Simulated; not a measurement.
# CH₄BGa: a short trajectory

Aim: follow CH₄BGa for 50 steps at constant energy (500 K) and see how far bonds stretch and how energy moves between motion and potential.

Computed with an electronic-structure code, Gaussian basis. Level: BLYP/def2-SVP with D4 dispersion.

## Step 1: Structure used throughout

An earlier PBE0-D4/def2-TZVP relaxation fixed the geometry.

7 atoms, charge 0, spin multiplicity 1.

Atoms are counted from 1 here; the program's logs count them from 0.

Bond lengths: B1–C2 1.496 Å, B1–H4 1.202 Å, B1–H7 1.202 Å, C2–Ga3 2.099 Å, C2–H5 1.097 Å, C2–H6 1.097 Å. Angles: C2–B1–H4 120.9°, C2–B1–H7 120.9°, H4–B1–H7 118.1°, B1–C2–Ga3 108.3°, B1–C2–H5 119.1°, B1–C2–H6 119.1°, Ga3–C2–H5 96.6°, Ga3–C2–H6 96.6°, H5–C2–H6 111.6°.

Coordinates:

```xyz
7

B    -0.64578   -0.42568   -0.55391
C     0.17165    0.48756    0.30469
Ga    1.93669   -0.51502    0.83692
H    -1.41167   -1.21185   -0.06317
H    -0.16461    0.70218    1.32704
H     0.65534    1.35982   -0.15305
H    -0.48042   -0.46502   -1.74412
```

## Step 2: Dynamics

in.yaml

```yaml
crystal:
  periodic: [false, false, false]
  atoms:
    - {symbol: B, position_ang: [-0.645779, -0.425678, -0.553909]}
    - {symbol: C, position_ang: [0.171649, 0.487555, 0.304691]}
    - {symbol: Ga, position_ang: [1.936691, -0.515015, 0.836918]}
    - {symbol: H, position_ang: [-1.411669, -1.211850, -0.063169]}
    - {symbol: H, position_ang: [-0.164611, 0.702185, 1.327037]}
    - {symbol: H, position_ang: [0.655340, 1.359822, -0.153051]}
    - {symbol: H, position_ang: [-0.480421, -0.465019, -1.744117]}
basis:
  gaussian: {orbitals: def2-SVP}
hamiltonian: {xc: {name: BLYP}, dispersion: d4}
md: {timestep: 2 fs, n_steps: 50, ensemble: nve, temperature: 500, initial_velocities: maxwell_boltzmann, seed: 661}
```

The run is started by

```console
> dft run in.yaml --threads 2 --pin off --events-out ev --progress --plain --max-ram 4352MiB
```

Log:

```text
Functional definition: BLYP
  name "BLYP"
  cite "Becke, Phys. Rev. A 38, 3098 (1988) doi:10.1103/PhysRevA.38.3098"
  cite "Lee, Yang & Parr, Phys. Rev. B 37, 785 (1988) doi:10.1103/PhysRevB.37.785"
  parameter beta = 0.0042
  parameter a = 0.04918
  parameter b = 0.132
  parameter c = 0.2533
  parameter d = 0.349
  exchange = b88_x(beta = beta)
  correlation = lyp_c(a = a, b = b, c = c, d = d)
899 factors; their error is unknown
mean field evaluation 1: about -54137.3121 eV, gradient 6.5e1 eV
mean field evaluation 2: about -54040.0835 eV, gradient 1.4e2 eV
mean field evaluation 4: about -54147.4013 eV, gradient 1.8e1 eV
mean field evaluation 8: about -54148.6204 eV, gradient 8.4e-2 eV
mean field evaluation 16: about -54148.5828 eV, gradient 1.4e-5 eV
mean field -54148.58283705 eV, -1989.9237160339 hartree, gradient 1.4e-5 eV, S^2 0.000000; 0 other end points of the search recorded, 0 dependent functions left out
the calculation of the forces begins
reference -54148.58314077 eV, -1989.9237271952 hartree; 23, 23 occupied and 57, 57 virtual orbitals, 899 factors
md step     0: t =     0.00 fs  T =   500.0 K  F+E_penalty+E_count = -54148.87261830 eV  E_kin = 0.323150 eV  conserved = -54148.54946830 eV  (27 SCF iters)
these checks for a lower state are left out or cut short: starts, cluster_reference, orbital_swaps, neighbouring_geometries, increment
899 factors; their error is unknown
mean field -54148.46474797 eV, -1989.9193763401 hartree, gradient 7.6e-6 eV, S^2 0.000000; 0 other end points of the search recorded, 0 dependent functions left out
the calculation of the forces begins
reference -54148.46505410 eV, -1989.9193875903 hartree; 23, 23 occupied and 57, 57 virtual orbitals, 899 factors
md step     1: t =     2.00 fs  T =   366.9 K  F+E_penalty+E_count = -54148.75372038 eV  E_kin = 0.237150 eV  conserved = -54148.51657002 eV  (29 SCF iters, 7 dispersion substeps)
these checks for a lower state are left out or cut short: starts, cluster_reference, orbital_swaps, neighbouring_geometries, increment
899 factors; their error is unknown
mean field -54148.43875577 eV, -1989.9184211445 hartree, gradient 6.9e-6 eV, S^2 0.000000; 0 other end points of the search recorded, 0 dependent functions left out
the calculation of the forces begins
reference -54148.43906235 eV, -1989.9184324113 hartree; 23, 23 occupied and 57, 57 virtual orbitals, 899 factors
md step     2: t =     4.00 fs  T =   299.3 K  F+E_penalty+E_count = -54148.72756290 eV  E_kin = 0.193415 eV  conserved = -54148.53414747 eV  (28 SCF iters, 7 dispersion substeps)
[... from here on, the SCF cycles and remarks between the steps are left out ...]
md step     3: t =     6.00 fs  T =   242.5 K  F+E_penalty+E_count = -54148.68135988 eV  E_kin = 0.156738 eV  conserved = -54148.52462211 eV  (28 SCF iters, 7 dispersion substeps)
md step     4: t =     8.00 fs  T =   228.5 K  F+E_penalty+E_count = -54148.67814582 eV  E_kin = 0.147651 eV  conserved = -54148.53049458 eV  (29 SCF iters, 7 dispersion substeps)
md step     5: t =    10.00 fs  T =   218.2 K  F+E_penalty+E_count = -54148.67060503 eV  E_kin = 0.141028 eV  conserved = -54148.52957716 eV  (29 SCF iters, 7 dispersion substeps)
md step     6: t =    12.00 fs  T =   209.5 K  F+E_penalty+E_count = -54148.65890674 eV  E_kin = 0.135396 eV  conserved = -54148.52351048 eV  (30 SCF iters, 7 dispersion substeps)
md step     7: t =    14.00 fs  T =   314.9 K  F+E_penalty+E_count = -54148.74375151 eV  E_kin = 0.203500 eV  conserved = -54148.54025101 eV  (29 SCF iters, 7 dispersion substeps)
md step     8: t =    16.00 fs  T =   305.4 K  F+E_penalty+E_count = -54148.72939469 eV  E_kin = 0.197372 eV  conserved = -54148.53202264 eV  (30 SCF iters, 7 dispersion substeps)
md step     9: t =    18.00 fs  T =   241.5 K  F+E_penalty+E_count = -54148.67327487 eV  E_kin = 0.156082 eV  conserved = -54148.51719237 eV  (28 SCF iters, 7 dispersion substeps)
md step    10: t =    20.00 fs  T =   375.1 K  F+E_penalty+E_count = -54148.77838287 eV  E_kin = 0.242416 eV  conserved = -54148.53596638 eV  (29 SCF iters, 7 dispersion substeps)
md step    11: t =    22.00 fs  T =   369.7 K  F+E_penalty+E_count = -54148.78347585 eV  E_kin = 0.238945 eV  conserved = -54148.54453132 eV  (29 SCF iters, 7 dispersion substeps)
md step    12: t =    24.00 fs  T =   224.4 K  F+E_penalty+E_count = -54148.65226043 eV  E_kin = 0.144998 eV  conserved = -54148.50726196 eV  (28 SCF iters, 7 dispersion substeps)
md step    13: t =    26.00 fs  T =   307.9 K  F+E_penalty+E_count = -54148.74481840 eV  E_kin = 0.199026 eV  conserved = -54148.54579268 eV  (29 SCF iters, 7 dispersion substeps)
md step    14: t =    28.00 fs  T =   211.0 K  F+E_penalty+E_count = -54148.66373829 eV  E_kin = 0.136382 eV  conserved = -54148.52735609 eV  (28 SCF iters, 7 dispersion substeps)
md step    15: t =    30.00 fs  T =   117.0 K  F+E_penalty+E_count = -54148.59198609 eV  E_kin = 0.075586 eV  conserved = -54148.51640000 eV  (29 SCF iters, 7 dispersion substeps)
md step    16: t =    32.00 fs  T =   226.1 K  F+E_penalty+E_count = -54148.68297184 eV  E_kin = 0.146099 eV  conserved = -54148.53687239 eV  (30 SCF iters, 7 dispersion substeps)
md step    17: t =    34.00 fs  T =   224.8 K  F+E_penalty+E_count = -54148.67508223 eV  E_kin = 0.145291 eV  conserved = -54148.52979159 eV  (28 SCF iters, 7 dispersion substeps)
md step    18: t =    36.00 fs  T =   211.7 K  F+E_penalty+E_count = -54148.66742263 eV  E_kin = 0.136792 eV  conserved = -54148.53063072 eV  (28 SCF iters, 7 dispersion substeps)
md step    19: t =    38.00 fs  T =   248.9 K  F+E_penalty+E_count = -54148.69382511 eV  E_kin = 0.160890 eV  conserved = -54148.53293509 eV  (29 SCF iters, 7 dispersion substeps)
md step    20: t =    40.00 fs  T =   230.8 K  F+E_penalty+E_count = -54148.67636805 eV  E_kin = 0.149163 eV  conserved = -54148.52720499 eV  (30 SCF iters, 7 dispersion substeps)
md step    21: t =    42.00 fs  T =   252.9 K  F+E_penalty+E_count = -54148.69313545 eV  E_kin = 0.163479 eV  conserved = -54148.52965660 eV  (30 SCF iters, 7 dispersion substeps)
md step    22: t =    44.00 fs  T =   249.0 K  F+E_penalty+E_count = -54148.69551952 eV  E_kin = 0.160960 eV  conserved = -54148.53455915 eV  (30 SCF iters, 7 dispersion substeps)
md step    23: t =    46.00 fs  T =   259.9 K  F+E_penalty+E_count = -54148.68832580 eV  E_kin = 0.168005 eV  conserved = -54148.52032097 eV  (29 SCF iters, 7 dispersion substeps)
md step    24: t =    48.00 fs  T =   321.8 K  F+E_penalty+E_count = -54148.75246586 eV  E_kin = 0.207953 eV  conserved = -54148.54451243 eV  (27 SCF iters, 7 dispersion substeps)
md step    25: t =    50.00 fs  T =   197.3 K  F+E_penalty+E_count = -54148.64478979 eV  E_kin = 0.127544 eV  conserved = -54148.51724539 eV  (29 SCF iters, 7 dispersion substeps)
md step    26: t =    52.00 fs  T =   226.0 K  F+E_penalty+E_count = -54148.67249434 eV  E_kin = 0.146051 eV  conserved = -54148.52644377 eV  (30 SCF iters, 7 dispersion substeps)
md step    27: t =    54.00 fs  T =   300.4 K  F+E_penalty+E_count = -54148.73605831 eV  E_kin = 0.194126 eV  conserved = -54148.54193217 eV  (30 SCF iters, 7 dispersion substeps)
md step    28: t =    56.00 fs  T =   188.6 K  F+E_penalty+E_count = -54148.63840893 eV  E_kin = 0.121917 eV  conserved = -54148.51649156 eV  (30 SCF iters, 7 dispersion substeps)
md step    29: t =    58.00 fs  T =   259.1 K  F+E_penalty+E_count = -54148.70012349 eV  E_kin = 0.167474 eV  conserved = -54148.53264960 eV  (28 SCF iters, 7 dispersion substeps)
md step    30: t =    60.00 fs  T =   347.0 K  F+E_penalty+E_count = -54148.76551406 eV  E_kin = 0.224295 eV  conserved = -54148.54121908 eV  (30 SCF iters, 7 dispersion substeps)
md step    31: t =    62.00 fs  T =   244.8 K  F+E_penalty+E_count = -54148.67702511 eV  E_kin = 0.158215 eV  conserved = -54148.51881015 eV  (30 SCF iters, 7 dispersion substeps)
md step    32: t =    64.00 fs  T =   316.0 K  F+E_penalty+E_count = -54148.73210185 eV  E_kin = 0.204237 eV  conserved = -54148.52786528 eV  (29 SCF iters, 7 dispersion substeps)
md step    33: t =    66.00 fs  T =   401.5 K  F+E_penalty+E_count = -54148.80520824 eV  E_kin = 0.259520 eV  conserved = -54148.54568810 eV  (28 SCF iters, 7 dispersion substeps)
md step    34: t =    68.00 fs  T =   318.3 K  F+E_penalty+E_count = -54148.72357593 eV  E_kin = 0.205729 eV  conserved = -54148.51784721 eV  (29 SCF iters, 7 dispersion substeps)
md step    35: t =    70.00 fs  T =   315.8 K  F+E_penalty+E_count = -54148.73998876 eV  E_kin = 0.204092 eV  conserved = -54148.53589708 eV  (28 SCF iters, 7 dispersion substeps)
md step    36: t =    72.00 fs  T =   251.4 K  F+E_penalty+E_count = -54148.68752843 eV  E_kin = 0.162456 eV  conserved = -54148.52507195 eV  (29 SCF iters, 7 dispersion substeps)
md step    37: t =    74.00 fs  T =   233.3 K  F+E_penalty+E_count = -54148.67770206 eV  E_kin = 0.150771 eV  conserved = -54148.52693145 eV  (29 SCF iters, 7 dispersion substeps)
md step    38: t =    76.00 fs  T =   251.3 K  F+E_penalty+E_count = -54148.69777502 eV  E_kin = 0.162393 eV  conserved = -54148.53538154 eV  (29 SCF iters, 7 dispersion substeps)
md step    39: t =    78.00 fs  T =   223.1 K  F+E_penalty+E_count = -54148.66060078 eV  E_kin = 0.144184 eV  conserved = -54148.51641701 eV  (30 SCF iters, 7 dispersion substeps)
md step    40: t =    80.00 fs  T =   320.1 K  F+E_penalty+E_count = -54148.75166871 eV  E_kin = 0.206883 eV  conserved = -54148.54478589 eV  (30 SCF iters, 7 dispersion substeps)
md step    41: t =    82.00 fs  T =   278.2 K  F+E_penalty+E_count = -54148.70773159 eV  E_kin = 0.179770 eV  conserved = -54148.52796207 eV  (30 SCF iters, 7 dispersion substeps)
md step    42: t =    84.00 fs  T =   242.7 K  F+E_penalty+E_count = -54148.67509647 eV  E_kin = 0.156844 eV  conserved = -54148.51825202 eV  (29 SCF iters, 7 dispersion substeps)
md step    43: t =    86.00 fs  T =   390.2 K  F+E_penalty+E_count = -54148.79321850 eV  E_kin = 0.252175 eV  conserved = -54148.54104350 eV  (28 SCF iters, 7 dispersion substeps)
md step    44: t =    88.00 fs  T =   348.7 K  F+E_penalty+E_count = -54148.75923292 eV  E_kin = 0.225342 eV  conserved = -54148.53389052 eV  (29 SCF iters, 7 dispersion substeps)
md step    45: t =    90.00 fs  T =   281.9 K  F+E_penalty+E_count = -54148.70524981 eV  E_kin = 0.182194 eV  conserved = -54148.52305603 eV  (28 SCF iters, 7 dispersion substeps)
md step    46: t =    92.00 fs  T =   320.3 K  F+E_penalty+E_count = -54148.74871790 eV  E_kin = 0.206987 eV  conserved = -54148.54173126 eV  (28 SCF iters, 7 dispersion substeps)
md step    47: t =    94.00 fs  T =   182.7 K  F+E_penalty+E_count = -54148.64144151 eV  E_kin = 0.118098 eV  conserved = -54148.52334389 eV  (28 SCF iters, 7 dispersion substeps)
md step    48: t =    96.00 fs  T =   144.3 K  F+E_penalty+E_count = -54148.61413937 eV  E_kin = 0.093251 eV  conserved = -54148.52088878 eV  (28 SCF iters, 7 dispersion substeps)
md step    49: t =    98.00 fs  T =   232.8 K  F+E_penalty+E_count = -54148.69003073 eV  E_kin = 0.150451 eV  conserved = -54148.53957985 eV  (29 SCF iters, 7 dispersion substeps)
these checks for a lower state are left out or cut short: starts, cluster_reference, orbital_swaps, neighbouring_geometries, increment
899 factors; their error is unknown
mean field -54148.39728551 eV, -1989.9168971406 hartree, gradient 2.5e-5 eV, S^2 0.000000; 0 other end points of the search recorded, 0 dependent functions left out
the calculation of the forces begins
reference -54148.39759178 eV, -1989.9169083959 hartree; 23, 23 occupied and 57, 57 virtual orbitals, 899 factors
899 factors; their error is unknown
mean field evaluation 416: about -54148.4339 eV, gradient 1.2e-1 eV
mean field -54148.39728551 eV, -1989.9168971406 hartree, gradient 2.5e-5 eV, S^2 0.000000; 1 other end points of the search recorded, 0 dependent functions left out
the calculation of the forces begins
reference -54148.39759178 eV, -1989.9169083959 hartree; 23, 23 occupied and 57, 57 virtual orbitals, 899 factors
md step    50: t =   100.00 fs  T =   259.4 K  F+E_penalty+E_count = -54148.68642174 eV  E_kin = 0.167665 eV  conserved = -54148.51875645 eV  (29 SCF iters, 7 dispersion substeps)
Total energy: -54148.68672801 eV, -1989.9275339563 hartree
Atom 0 at    -0.680844    -0.401175    -0.574550 Å, force    -0.049732    -0.818129     0.460082 eV/Å
Atom 1 at     0.145160     0.459269     0.337248 Å, force     0.598955     0.294612    -1.775124 eV/Å
Atom 2 at     1.948904    -0.514810     0.836383 Å, force     0.115235    -0.001279     0.028018 eV/Å
Atom 3 at    -1.638802    -1.049640    -0.174434 Å, force     0.008651     0.132643    -0.113664 eV/Å
Atom 4 at    -0.269892     0.803345     1.231731 Å, force    -1.030187     0.607898     2.311733 eV/Å
Atom 5 at     0.557248     1.357645    -0.184386 Å, force     0.471503    -0.189750    -0.097615 eV/Å
Atom 6 at    -0.202994    -0.666117    -1.635773 Å, force    -0.114425    -0.025995    -0.813430 eV/Å
Dipole moment:     0.356485     0.125790     0.242737 e Å
```

It took 35 s on 2 threads of Intel Xeon Platinum 8488C, shared host.

## Step 3: The trajectory

Every 4 steps, with energies from the start:

```csv
time (fs),T (K),potential (meV),conserved (meV),C2–Ga3 (Å)
0.0,500,0.0,0.00,2.099
8.0,228,194.5,18.97,2.129
16.0,305,143.2,17.44,2.168
24.0,224,220.4,42.21,2.221
32.0,226,189.6,12.60,2.265
40.0,231,196.3,22.26,2.259
48.0,322,120.2,4.96,2.204
56.0,189,234.2,32.98,2.147
64.0,316,140.5,21.60,2.122
72.0,251,185.1,24.40,2.118
80.0,320,120.9,4.68,2.087
88.0,349,113.4,15.58,2.054
96.0,144,258.5,28.58,2.071
```

Positions (Å) and forces (eV/Å) at 100.0 fs:

```xyz
7

B    -0.681   -0.401   -0.575   -0.050   -0.818    0.460
C     0.145    0.459    0.337    0.599    0.295   -1.775
Ga    1.949   -0.515    0.836    0.115   -0.001    0.028
H    -1.639   -1.050   -0.174    0.009    0.133   -0.114
H    -0.270    0.803    1.232   -1.030    0.608    2.312
H     0.557    1.358   -0.184    0.472   -0.190   -0.098
H    -0.203   -0.666   -1.636   -0.114   -0.026   -0.813
```

## Step 4: Results

| quantity | value |
| --- | --- |
| length | 50 steps of 2.0 fs |
| temperature, first and last frame | 500, 259 K |
| temperature, second half | mean 272 K, from 144 to 402 K |
| swing of the potential | 281 meV |
| largest change of the conserved energy | 42.21 meV |
| range of C2–Ga3 | 2.052 to 2.268 Å |

In words: From 500 K at the start the temperature swings between 117 and 500 K: with 7 atoms there is no steady value. The conserved energy moves by 42.21 meV, 15.0 % of the potential's swing: the step is long for the fastest motion. C2–Ga3 swings most, by 0.22 Å; no bond breaks. A run of 100 fs gives no averages.
